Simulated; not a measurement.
**Molecular dynamics of Li4Mn3O8, charge -1**

Input:

```yaml
crystal:
  lattice:
    - [5.054441, 0.0, 0.0]
    - [1.647111, 5.53227, 0.0]
    - [1.609705, 2.526031, 5.10028]
  atoms:
    - { symbol: Li, position: [0.47897391, 0.78274871, 0.26126507] }
    - { symbol: Li, position: [0.50545646, 0.80356927, 0.69559275] }
    - { symbol: Li, position: [0.49451907, 0.26825232, 0.78694485] }
    - { symbol: Li, position: [0.53575855, 0.2390596, 0.25280684] }
    - { symbol: Mn, position: [-0.00163739, -0.01252176, -0.00579573], spin: 3.5 }
    - { symbol: Mn, position: [-0.01804802, 0.49889737, 0.51625468], spin: 3.5 }
    - { symbol: Mn, position: [0.01069074, 0.49322017, -0.00391402], spin: 3.5 }
    - { symbol: O, position: [0.76826085, 0.86190908, 0.89349185] }
    - { symbol: O, position: [0.76102228, 0.87816511, 0.34325422] }
    - { symbol: O, position: [0.78519158, 0.42325445, 0.336865] }
    - { symbol: O, position: [0.76828418, 0.37888038, 0.86616199] }
    - { symbol: O, position: [0.23722525, 0.59403234, 0.67527846] }
    - { symbol: O, position: [0.25682115, 0.62923899, 0.10417789] }
    - { symbol: O, position: [0.23404479, 0.11780923, 0.10210927] }
    - { symbol: O, position: [0.21365621, 0.14616076, 0.65765778] }
magnetization:
  spin_polarized: true
total_charge: -1
basis:
  ecutwfc: 420.0
kpoints:
  mp_grid: { grid: [2, 2, 2] }
hamiltonian:
  xc: pbe
  dispersion: d3bj
scf:
  occupations: { method: fermi_dirac, width: 0.05 }
  lower_state_search: "off"
md:
  timestep: 1.5
  n_steps: 120
  ensemble: nvt_langevin
  temperature: 910.0
  initial_velocities: maxwell_boltzmann
  seed: 44123
  friction: 0.01
```

Command:

```bash
$ dft run input.yaml --threads 1 --pin off --max-ram 3072MiB --backend cpu --events-out ev --progress --plain --runs-dir out
```

It goes on from the last frame of an earlier run, with new velocities.

Output, in part (step lines):

```
md step     0: t =     0.00 fs  T =   849.3 K  F+E_penalty+E_count = -17055.99654358 eV  E_kin = 1.646772 eV  (22 SCF iters)
[... lines left out ...]
```

The steps, from the saved trajectory:

```json
{"time (fs)": "0.0", "T (K)": "849", "potential energy less start (eV)": "0.000"}
{"time (fs)": "6.0", "T (K)": "903", "potential energy less start (eV)": "-0.118"}
{"time (fs)": "12.0", "T (K)": "846", "potential energy less start (eV)": "0.170"}
{"time (fs)": "18.0", "T (K)": "600", "potential energy less start (eV)": "0.700"}
{"time (fs)": "24.0", "T (K)": "575", "potential energy less start (eV)": "0.848"}
{"time (fs)": "30.0", "T (K)": "787", "potential energy less start (eV)": "0.592"}
{"time (fs)": "36.0", "T (K)": "906", "potential energy less start (eV)": "0.496"}
{"time (fs)": "42.0", "T (K)": "877", "potential energy less start (eV)": "0.630"}
{"time (fs)": "48.0", "T (K)": "834", "potential energy less start (eV)": "0.827"}
{"time (fs)": "54.0", "T (K)": "608", "potential energy less start (eV)": "1.022"}
{"time (fs)": "60.0", "T (K)": "629", "potential energy less start (eV)": "1.067"}
{"time (fs)": "66.0", "T (K)": "764", "potential energy less start (eV)": "0.973"}
{"time (fs)": "72.0", "T (K)": "924", "potential energy less start (eV)": "0.880"}
{"time (fs)": "78.0", "T (K)": "893", "potential energy less start (eV)": "0.803"}
{"time (fs)": "84.0", "T (K)": "1119", "potential energy less start (eV)": "0.697"}
{"time (fs)": "90.0", "T (K)": "1067", "potential energy less start (eV)": "0.738"}
{"time (fs)": "96.0", "T (K)": "857", "potential energy less start (eV)": "1.174"}
{"time (fs)": "102.0", "T (K)": "652", "potential energy less start (eV)": "1.564"}
{"time (fs)": "108.0", "T (K)": "968", "potential energy less start (eV)": "1.192"}
{"time (fs)": "114.0", "T (K)": "1049", "potential energy less start (eV)": "0.969"}
{"time (fs)": "120.0", "T (K)": "925", "potential energy less start (eV)": "1.233"}
{"time (fs)": "126.0", "T (K)": "836", "potential energy less start (eV)": "1.267"}
{"time (fs)": "132.0", "T (K)": "852", "potential energy less start (eV)": "0.991"}
{"time (fs)": "138.0", "T (K)": "1025", "potential energy less start (eV)": "0.727"}
{"time (fs)": "144.0", "T (K)": "1007", "potential energy less start (eV)": "0.492"}
{"time (fs)": "150.0", "T (K)": "1076", "potential energy less start (eV)": "0.440"}
{"time (fs)": "156.0", "T (K)": "1051", "potential energy less start (eV)": "0.624"}
{"time (fs)": "162.0", "T (K)": "1000", "potential energy less start (eV)": "1.120"}
{"time (fs)": "168.0", "T (K)": "815", "potential energy less start (eV)": "1.594"}
{"time (fs)": "174.0", "T (K)": "546", "potential energy less start (eV)": "1.831"}
{"time (fs)": "180.0", "T (K)": "856", "potential energy less start (eV)": "1.282"}
```

The run went to its last step. A run of 0.18 ps of so small a system gives no equilibrium averages. No Hubbard correction was used and the magnetic state wasn't searched. Limits of this set-up: coarse k mesh, charged cell in a uniform background, uncorrected.

Mean squared displacements from the first frame to the last, about the centre of mass: Li 0.19 Å², Mn 0.03 Å², O 0.08 Å².

Last frame:

```xyz
15
Lattice="5.0544 0.0000 0.0000 1.6471 5.5323 0.0000 1.6097 2.5260 5.1003" Properties=species:S:1:pos:R:3
Li 3.987 4.923 1.242
Li 5.064 6.127 3.914
Li 3.866 3.356 4.235
Li 3.495 1.786 2.023
Mn -0.061 0.122 -0.070
Mn 1.486 3.979 2.591
Mn 0.657 2.763 0.147
O 6.536 6.915 4.816
O 5.828 5.722 1.854
O 5.106 2.903 1.784
O 5.577 4.418 4.224
O 2.866 4.996 3.085
O 2.292 3.577 0.771
O 1.406 1.073 0.480
O 2.315 2.339 3.376
```

Time of the run: 20 min on 1 thread of Arm Neoverse V2 (shared host), peak memory 0.5 GiB.
